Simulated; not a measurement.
**GaPNH (triplet): wB97M-V, HSE06 over a scan of the distance Ga1–N2, cc-pVDZ**

Aim: run GaPNH (triplet) with these functionals over a scan of the distance Ga1–N2, and hold them against the top wave-function level at the same points.

Method: cc-pVDZ, all electrons in the functionals; program: unnamed code, Gaussian basis.

To be run: wB97M-V, HSE06, at 1.421 Å; 1.621 Å; 1.821 Å; 1.957 Å; 2.242 Å; 2.555 Å; 2.944 Å; 3.361 Å; 3.928 Å; 4.888 Å; 6.121 Å.

31 further runs of the same task are left out: 6 for a known fault of the program, 1 for a mislabelled method, 21 that didn't finish, 3 set aside as unsound or not needed.

**1. What is computed**

The geometry derives from a PBE0/def2-TZVP stationary point (not a proven minimum). One bond is set to the value named and the two fragments are kept rigid. No spin-orbit coupling is included. The filled d shell of Ga may be among the frozen orbitals whatever the setting's name suggests; the logs give the count.

4 atoms, charge 0, spin multiplicity 3.

Atoms are counted from 1 here; the program's logs count them from 0.

Bond lengths: Ga1–N2 1.821 Å, Ga1–H4 1.580 Å, N2–P3 1.530 Å. Angles: N2–Ga1–H4 120.1°, Ga1–N2–P3 169.0°.

No dispersion term is added; wB97M-V holds VV10 nonlocal correlation. HSE06 is the plane-wave form.

The geometry shown and the zero of energy belong to the point 1.821 Å. The yardstick, UCCSDT(Q), and other wave-function levels (R restricted, U unrestricted, valence and pair active spaces) come from earlier runs.

**2. wB97M-V, 1.421 Å**

Contents of in.yaml:

```yaml
crystal:
  periodic: [false, false, false]
  atoms:
    - {symbol: Ga, position_ang: [-0.000005, -0.359155, 0.854839]}
    - {symbol: N, position_ang: [-0.000042, -0.211465, -0.558466]}
    - {symbol: P, position_ang: [0.000015, -0.346952, -2.082208]}
    - {symbol: H, position_ang: [0.000031, 0.917572, 1.785835]}
basis:
  gaussian: {orbitals: cc-pVDZ}
magnetization: {spin_polarized: true, initial_magnetization: 2}
hamiltonian: {xc: {name: wB97M-V}}
output: {orbitals: {seedname: orbitals}}
```

Command:

```bash
> dft run in.yaml --threads 1 --pin off --events-out ev --progress --plain --max-ram 2393MiB
```

Output, shortened:

```text
Functional definition: wB97M-V
  name "wB97M-V"
  cite "Mardirossian & Head-Gordon, J. Chem. Phys. 144, 214110 (2016) doi:10.1063/1.4952647"
  cite "Becke, J. Chem. Phys. 107, 8554 (1997) doi:10.1063/1.475007"
  cite "Vydrov & Van Voorhis, J. Chem. Phys. 133, 244103 (2010) doi:10.1063/1.3521275"
  # Of w^i u^j: cxij and so on, Table III.
[...]
  gx(w, u) = 1 - cx + cx01*u + cx10*w
  gss(w, u) = css00 + css04*u^4 + css10*w + css20*w^2 + css43*w^4*u^3
  gos(w, u) = cos00 + cos10*w + (cos20 + cos21*u)*w^2 + (cos60 + cos61*u)*w^6
[...]
      + integral(e_c_pw_mod_opposite_spin*gos(b97_w_opposite, b97_u_opposite)) + vv10(b, c)
699 factors; integrals over basis functions are off by at most 8.9e-4 eV
181 factors; integrals over basis functions are off by at most 1.0e-5 eV
[...]
mean field -63162.60646909 eV, -2321.1829745866 hartree, gradient 1.2e-5 eV, S^2 2.030023; 2 other end points of the search recorded, 0 dependent functions left out
reference -63162.60650743 eV, -2321.1829759957 hartree; 28, 26 occupied and 36, 38 virtual orbitals, 699 factors
Total energy: -63162.60650743 eV, -2321.1829759957 hartree
```

It took 14 s on 1 thread of Arm Neoverse V2, shared host; peak memory 0.29 GiB.

From the report: ⟨S²⟩ of the determinant 2.030 (pure triplet: 2.00).

**3. wB97M-V, 1.621 Å**

Contents of in.yaml:

```yaml
crystal:
  periodic: [false, false, false]
  atoms:
    - {symbol: Ga, position_ang: [-0.000002, -0.369548, 0.954297]}
    - {symbol: N, position_ang: [-0.000045, -0.201072, -0.657924]}
    - {symbol: P, position_ang: [0.000012, -0.336559, -2.181666]}
    - {symbol: H, position_ang: [0.000034, 0.907179, 1.885293]}
basis:
  gaussian: {orbitals: cc-pVDZ}
magnetization: {spin_polarized: true, initial_magnetization: 2}
hamiltonian: {xc: {name: wB97M-V}}
output: {orbitals: {seedname: orbitals}}
```

Same command.

Output, shortened:

```text
Functional definition: wB97M-V
  name "wB97M-V"
  cite "Mardirossian & Head-Gordon, J. Chem. Phys. 144, 214110 (2016) doi:10.1063/1.4952647"
  cite "Becke, J. Chem. Phys. 107, 8554 (1997) doi:10.1063/1.475007"
  cite "Vydrov & Van Voorhis, J. Chem. Phys. 133, 244103 (2010) doi:10.1063/1.3521275"
  # Of w^i u^j: cxij and so on, Table III.
[...]
  gx(w, u) = 1 - cx + cx01*u + cx10*w
[...]
698 factors; integrals over basis functions are off by at most 9.2e-4 eV
181 factors; integrals over basis functions are off by at most 1.0e-5 eV
[...]
mean field -63165.55703435 eV, -2321.2914058600 hartree, gradient 2.4e-5 eV, S^2 2.019917; 2 other end points of the search recorded, 0 dependent functions left out
reference -63165.55707293 eV, -2321.2914072780 hartree; 28, 26 occupied and 36, 38 virtual orbitals, 698 factors
Total energy: -63165.55707293 eV, -2321.2914072780 hartree
```

Wall time 16 s (1 thread of Arm Neoverse V2, shared host); peak memory 0.29 GiB.

From the report: ⟨S²⟩ of the determinant 2.020 (pure triplet: 2.00).

**4. wB97M-V, 1.821 Å**

Contents of in.yaml:

```yaml
crystal:
  periodic: [false, false, false]
  atoms:
    - {symbol: Ga, position_ang: [0.000001, -0.379916, 1.053510]}
    - {symbol: N, position_ang: [-0.000047, -0.190704, -0.757137]}
    - {symbol: P, position_ang: [0.000010, -0.326191, -2.280879]}
    - {symbol: H, position_ang: [0.000037, 0.896811, 1.984506]}
basis:
  gaussian: {orbitals: cc-pVDZ}
magnetization: {spin_polarized: true, initial_magnetization: 2}
hamiltonian: {xc: {name: wB97M-V}}
output: {orbitals: {seedname: orbitals}}
```

Launched as before.

Output, shortened:

```text
Functional definition: wB97M-V
  name "wB97M-V"
  cite "Mardirossian & Head-Gordon, J. Chem. Phys. 144, 214110 (2016) doi:10.1063/1.4952647"
  cite "Becke, J. Chem. Phys. 107, 8554 (1997) doi:10.1063/1.475007"
  cite "Vydrov & Van Voorhis, J. Chem. Phys. 133, 244103 (2010) doi:10.1063/1.3521275"
  # Of w^i u^j: cxij and so on, Table III.
[...]
  gx(w, u) = 1 - cx + cx01*u + cx10*w
[...]
694 factors; integrals over basis functions are off by at most 9.5e-4 eV
181 factors; integrals over basis functions are off by at most 1.1e-5 eV
[...]
mean field -63166.22800161 eV, -2321.3160634521 hartree, gradient 1.7e-5 eV, S^2 2.011521; 2 other end points of the search recorded, 0 dependent functions left out
reference -63166.22804046 eV, -2321.3160648798 hartree; 28, 26 occupied and 36, 38 virtual orbitals, 694 factors
Total energy: -63166.22804046 eV, -2321.3160648798 hartree
```

Wall time 18 s (1 thread of Arm Neoverse V2, shared host); peak memory 0.3 GiB.

From the report: ⟨S²⟩ of the determinant 2.012 (pure triplet: 2.00).

**5. wB97M-V, 1.957 Å**

Contents of in.yaml:

```yaml
crystal:
  periodic: [false, false, false]
  atoms:
    - {symbol: Ga, position_ang: [0.000003, -0.387009, 1.121387]}
    - {symbol: N, position_ang: [-0.000049, -0.183611, -0.825014]}
    - {symbol: P, position_ang: [0.000008, -0.319098, -2.348756]}
    - {symbol: H, position_ang: [0.000039, 0.889718, 2.052383]}
basis:
  gaussian: {orbitals: cc-pVDZ}
magnetization: {spin_polarized: true, initial_magnetization: 2}
hamiltonian: {xc: {name: wB97M-V}}
output: {forces: true, orbitals: {seedname: orbitals}}
```

The command is unchanged.

Output:

```text
Functional definition: wB97M-V
  name "wB97M-V"
  cite "Mardirossian & Head-Gordon, J. Chem. Phys. 144, 214110 (2016) doi:10.1063/1.4952647"
  cite "Becke, J. Chem. Phys. 107, 8554 (1997) doi:10.1063/1.475007"
  cite "Vydrov & Van Voorhis, J. Chem. Phys. 133, 244103 (2010) doi:10.1063/1.3521275"
  # Of w^i u^j: cxij and so on, Table III.
  parameter omega = 0.3/bohr
  parameter cx = 0.15
  parameter cx01 = 1.007
  parameter cx10 = 0.259
  parameter css00 = 0.443
  parameter css04 = -1.437
  parameter css10 = -4.535
  parameter css20 = -3.390
  parameter css43 = 4.278
  parameter cos00 = 1.000
  parameter cos10 = 1.358
  parameter cos20 = 2.924
  parameter cos21 = -8.812
  parameter cos60 = -1.390
  parameter cos61 = 9.142
  parameter b = 6.0
  parameter c = 0.01
  gx(w, u) = 1 - cx + cx01*u + cx10*w
  gss(w, u) = css00 + css04*u^4 + css10*w + css20*w^2 + css43*w^4*u^3
  gos(w, u) = cos00 + cos10*w + (cos20 + cos21*u)*w^2 + (cos60 + cos61*u)*w^6
  exchange = spin_sum(e_x_unif_sr(omega)*gx(b97_w, b97_u_x)) + cx*exact_x_sr(omega) + exact_x_lr(omega)
  correlation = spin_sum(e_c_pw_mod_same_spin*gss(b97_w, b97_u_same))
      + integral(e_c_pw_mod_opposite_spin*gos(b97_w_opposite, b97_u_opposite)) + vv10(b, c)
694 factors; integrals over basis functions are off by at most 9.6e-4 eV
182 factors; integrals over basis functions are off by at most 9.9e-6 eV
mean field evaluation 1: about -63160.8488 eV, gradient 3.3e1 eV
mean field evaluation 2: about -63152.2235 eV, gradient 5.3e1 eV
mean field evaluation 4: about -63166.0610 eV, gradient 1.4e0 eV
mean field evaluation 8: about -63166.1287 eV, gradient 5.6e-2 eV
mean field evaluation 16: about -63166.1288 eV, gradient 1.0e-3 eV
mean field evaluation 32: about -63165.8839 eV, gradient 2.4e0 eV
mean field -63166.12884187 eV, -2321.3124193987 hartree, gradient 1.7e-5 eV, S^2 2.009336; 2 other end points of the search recorded, 0 dependent functions left out
the calculation of the forces begins
reference -63166.12888087 eV, -2321.3124208319 hartree; 28, 26 occupied and 36, 38 virtual orbitals, 694 factors
Total energy: -63166.12888087 eV, -2321.3124208319 hartree
Atom 0 at     0.000003    -0.387009     1.121387 Å, force    -0.000052    -0.067216    -1.572631 eV/Å
Atom 1 at    -0.000049    -0.183611    -0.825014 Å, force     0.000057    -0.048428     2.367896 eV/Å
Atom 2 at     0.000008    -0.319098    -2.348756 Å, force     0.000003    -0.032031    -0.725180 eV/Å
Atom 3 at     0.000039     0.889718     2.052383 Å, force    -0.000008     0.147675    -0.070085 eV/Å
Dipole moment:     0.000021    -0.056538     0.082600 e Å
```

Run time: 21 s. Hardware: 1 thread of Arm Neoverse V2, shared host; peak memory 0.3 GiB.

From the report: ⟨S²⟩ of the determinant 2.009 (pure triplet: 2.00).

From 1.821 Å: +2.3 kcal/mol.

**6. wB97M-V, 2.242 Å**

Contents of in.yaml:

```yaml
crystal:
  periodic: [false, false, false]
  atoms:
    - {symbol: Ga, position_ang: [0.000006, -0.401820, 1.263115]}
    - {symbol: N, position_ang: [-0.000053, -0.168800, -0.966742]}
    - {symbol: P, position_ang: [0.000004, -0.304287, -2.490484]}
    - {symbol: H, position_ang: [0.000042, 0.874907, 2.194111]}
basis:
  gaussian: {orbitals: cc-pVDZ}
magnetization: {spin_polarized: true, initial_magnetization: 2}
hamiltonian: {xc: {name: wB97M-V}}
output: {orbitals: {seedname: orbitals}}
```

The command is unchanged.

Output, shortened:

```text
Functional definition: wB97M-V
  name "wB97M-V"
  cite "Mardirossian & Head-Gordon, J. Chem. Phys. 144, 214110 (2016) doi:10.1063/1.4952647"
  cite "Becke, J. Chem. Phys. 107, 8554 (1997) doi:10.1063/1.475007"
  cite "Vydrov & Van Voorhis, J. Chem. Phys. 133, 244103 (2010) doi:10.1063/1.3521275"
  # Of w^i u^j: cxij and so on, Table III.
[...]
  gx(w, u) = 1 - cx + cx01*u + cx10*w
[...]
696 factors; integrals over basis functions are off by at most 8.9e-4 eV
183 factors; integrals over basis functions are off by at most 9.3e-6 eV
[...]
mean field -63165.41528537 eV, -2321.2861966810 hartree, gradient 1.3e-5 eV, S^2 2.010116; 4 other end points of the search recorded, 0 dependent functions left out
reference -63165.41532466 eV, -2321.2861981249 hartree; 28, 26 occupied and 36, 38 virtual orbitals, 696 factors
Total energy: -63165.41532466 eV, -2321.2861981249 hartree
```

It took 22 s on 1 thread of Arm Neoverse V2, shared host; peak memory 0.3 GiB.

From the report: ⟨S²⟩ of the determinant 2.010 (pure triplet: 2.00).

From 1.821 Å: +18.7 kcal/mol.

**7. wB97M-V, 2.555 Å**

Contents of in.yaml:

```yaml
crystal:
  periodic: [false, false, false]
  atoms:
    - {symbol: Ga, position_ang: [0.000010, -0.418085, 1.418768]}
    - {symbol: N, position_ang: [-0.000057, -0.152535, -1.122395]}
    - {symbol: P, position_ang: [0.000000, -0.288022, -2.646137]}
    - {symbol: H, position_ang: [0.000046, 0.858642, 2.349764]}
basis:
  gaussian: {orbitals: cc-pVDZ}
magnetization: {spin_polarized: true, initial_magnetization: 2}
hamiltonian: {xc: {name: wB97M-V}}
output: {orbitals: {seedname: orbitals}}
```

The command is unchanged.

Output, shortened:

```text
Functional definition: wB97M-V
  name "wB97M-V"
  cite "Mardirossian & Head-Gordon, J. Chem. Phys. 144, 214110 (2016) doi:10.1063/1.4952647"
  cite "Becke, J. Chem. Phys. 107, 8554 (1997) doi:10.1063/1.475007"
  cite "Vydrov & Van Voorhis, J. Chem. Phys. 133, 244103 (2010) doi:10.1063/1.3521275"
  # Of w^i u^j: cxij and so on, Table III.
[...]
  gx(w, u) = 1 - cx + cx01*u + cx10*w
[...]
696 factors; integrals over basis functions are off by at most 9.0e-4 eV
184 factors; integrals over basis functions are off by at most 7.2e-6 eV
[...]
mean field -63164.67916497 eV, -2321.2591447555 hartree, gradient 2.8e-5 eV, S^2 2.010823; 6 other end points of the search recorded, 0 dependent functions left out
reference -63164.67920446 eV, -2321.2591462065 hartree; 28, 26 occupied and 36, 38 virtual orbitals, 696 factors
Total energy: -63164.67920446 eV, -2321.2591462065 hartree
```

It took 20 s on 1 thread of Arm Neoverse V2, shared host; peak memory 0.29 GiB.

From the report: ⟨S²⟩ of the determinant 2.011 (pure triplet: 2.00).

From 1.821 Å: +35.7 kcal/mol.

**8. wB97M-V, 2.944 Å**

Contents of in.yaml:

```yaml
crystal:
  periodic: [false, false, false]
  atoms:
    - {symbol: Ga, position_ang: [0.000016, -0.438300, 1.612214]}
    - {symbol: N, position_ang: [-0.000062, -0.132320, -1.315841]}
    - {symbol: P, position_ang: [-0.000005, -0.267807, -2.839583]}
    - {symbol: H, position_ang: [0.000052, 0.838427, 2.543210]}
basis:
  gaussian: {orbitals: cc-pVDZ}
magnetization: {spin_polarized: true, initial_magnetization: 2}
hamiltonian: {xc: {name: wB97M-V}}
output: {forces: true, orbitals: {seedname: orbitals}}
```

Launched as before.

Output:

```text
Functional definition: wB97M-V
  name "wB97M-V"
  cite "Mardirossian & Head-Gordon, J. Chem. Phys. 144, 214110 (2016) doi:10.1063/1.4952647"
  cite "Becke, J. Chem. Phys. 107, 8554 (1997) doi:10.1063/1.475007"
  cite "Vydrov & Van Voorhis, J. Chem. Phys. 133, 244103 (2010) doi:10.1063/1.3521275"
  # Of w^i u^j: cxij and so on, Table III.
  parameter omega = 0.3/bohr
  parameter cx = 0.15
  parameter cx01 = 1.007
  parameter cx10 = 0.259
  parameter css00 = 0.443
  parameter css04 = -1.437
  parameter css10 = -4.535
  parameter css20 = -3.390
  parameter css43 = 4.278
  parameter cos00 = 1.000
  parameter cos10 = 1.358
  parameter cos20 = 2.924
  parameter cos21 = -8.812
  parameter cos60 = -1.390
  parameter cos61 = 9.142
  parameter b = 6.0
  parameter c = 0.01
  gx(w, u) = 1 - cx + cx01*u + cx10*w
  gss(w, u) = css00 + css04*u^4 + css10*w + css20*w^2 + css43*w^4*u^3
  gos(w, u) = cos00 + cos10*w + (cos20 + cos21*u)*w^2 + (cos60 + cos61*u)*w^6
  exchange = spin_sum(e_x_unif_sr(omega)*gx(b97_w, b97_u_x)) + cx*exact_x_sr(omega) + exact_x_lr(omega)
  correlation = spin_sum(e_c_pw_mod_same_spin*gss(b97_w, b97_u_same))
      + integral(e_c_pw_mod_opposite_spin*gos(b97_w_opposite, b97_u_opposite)) + vv10(b, c)
696 factors; integrals over basis functions are off by at most 9.0e-4 eV
183 factors; integrals over basis functions are off by at most 1.1e-5 eV
mean field evaluation 1: about -63156.3494 eV, gradient 3.6e1 eV
mean field evaluation 2: about -63116.7684 eV, gradient 8.2e1 eV
mean field evaluation 4: about -63163.4084 eV, gradient 3.0e0 eV
mean field evaluation 8: about -63163.9777 eV, gradient 2.3e0 eV
mean field evaluation 16: about -63164.3081 eV, gradient 4.6e-2 eV
mean field evaluation 32: about -63164.3083 eV, gradient 5.1e-5 eV
mean field -63164.30826550 eV, -2321.2455144513 hartree, gradient 2.3e-5 eV, S^2 2.004907; 6 other end points of the search recorded, 0 dependent functions left out
the calculation of the forces begins
reference -63164.30830529 eV, -2321.2455159135 hartree; 28, 26 occupied and 36, 38 virtual orbitals, 696 factors
Total energy: -63164.30830529 eV, -2321.2455159135 hartree
Atom 0 at     0.000016    -0.438300     1.612214 Å, force    -0.000019    -0.286160    -0.602808 eV/Å
Atom 1 at    -0.000062    -0.132320    -1.315841 Å, force     0.000123    -0.220539    -2.106984 eV/Å
Atom 2 at    -0.000005    -0.267807    -2.839583 Å, force    -0.000105     0.231329     2.660093 eV/Å
Atom 3 at     0.000052     0.838427     2.543210 Å, force     0.000001     0.275370     0.049699 eV/Å
Dipole moment:     0.000016    -0.052108    -0.806201 e Å
```

Run time: 19 s. Hardware: 1 thread of Arm Neoverse V2, shared host; peak memory 0.28 GiB.

From the report: ⟨S²⟩ of the determinant 2.005 (pure triplet: 2.00).

From 1.821 Å: +44.3 kcal/mol.

(Continued in part 2 of 3.)
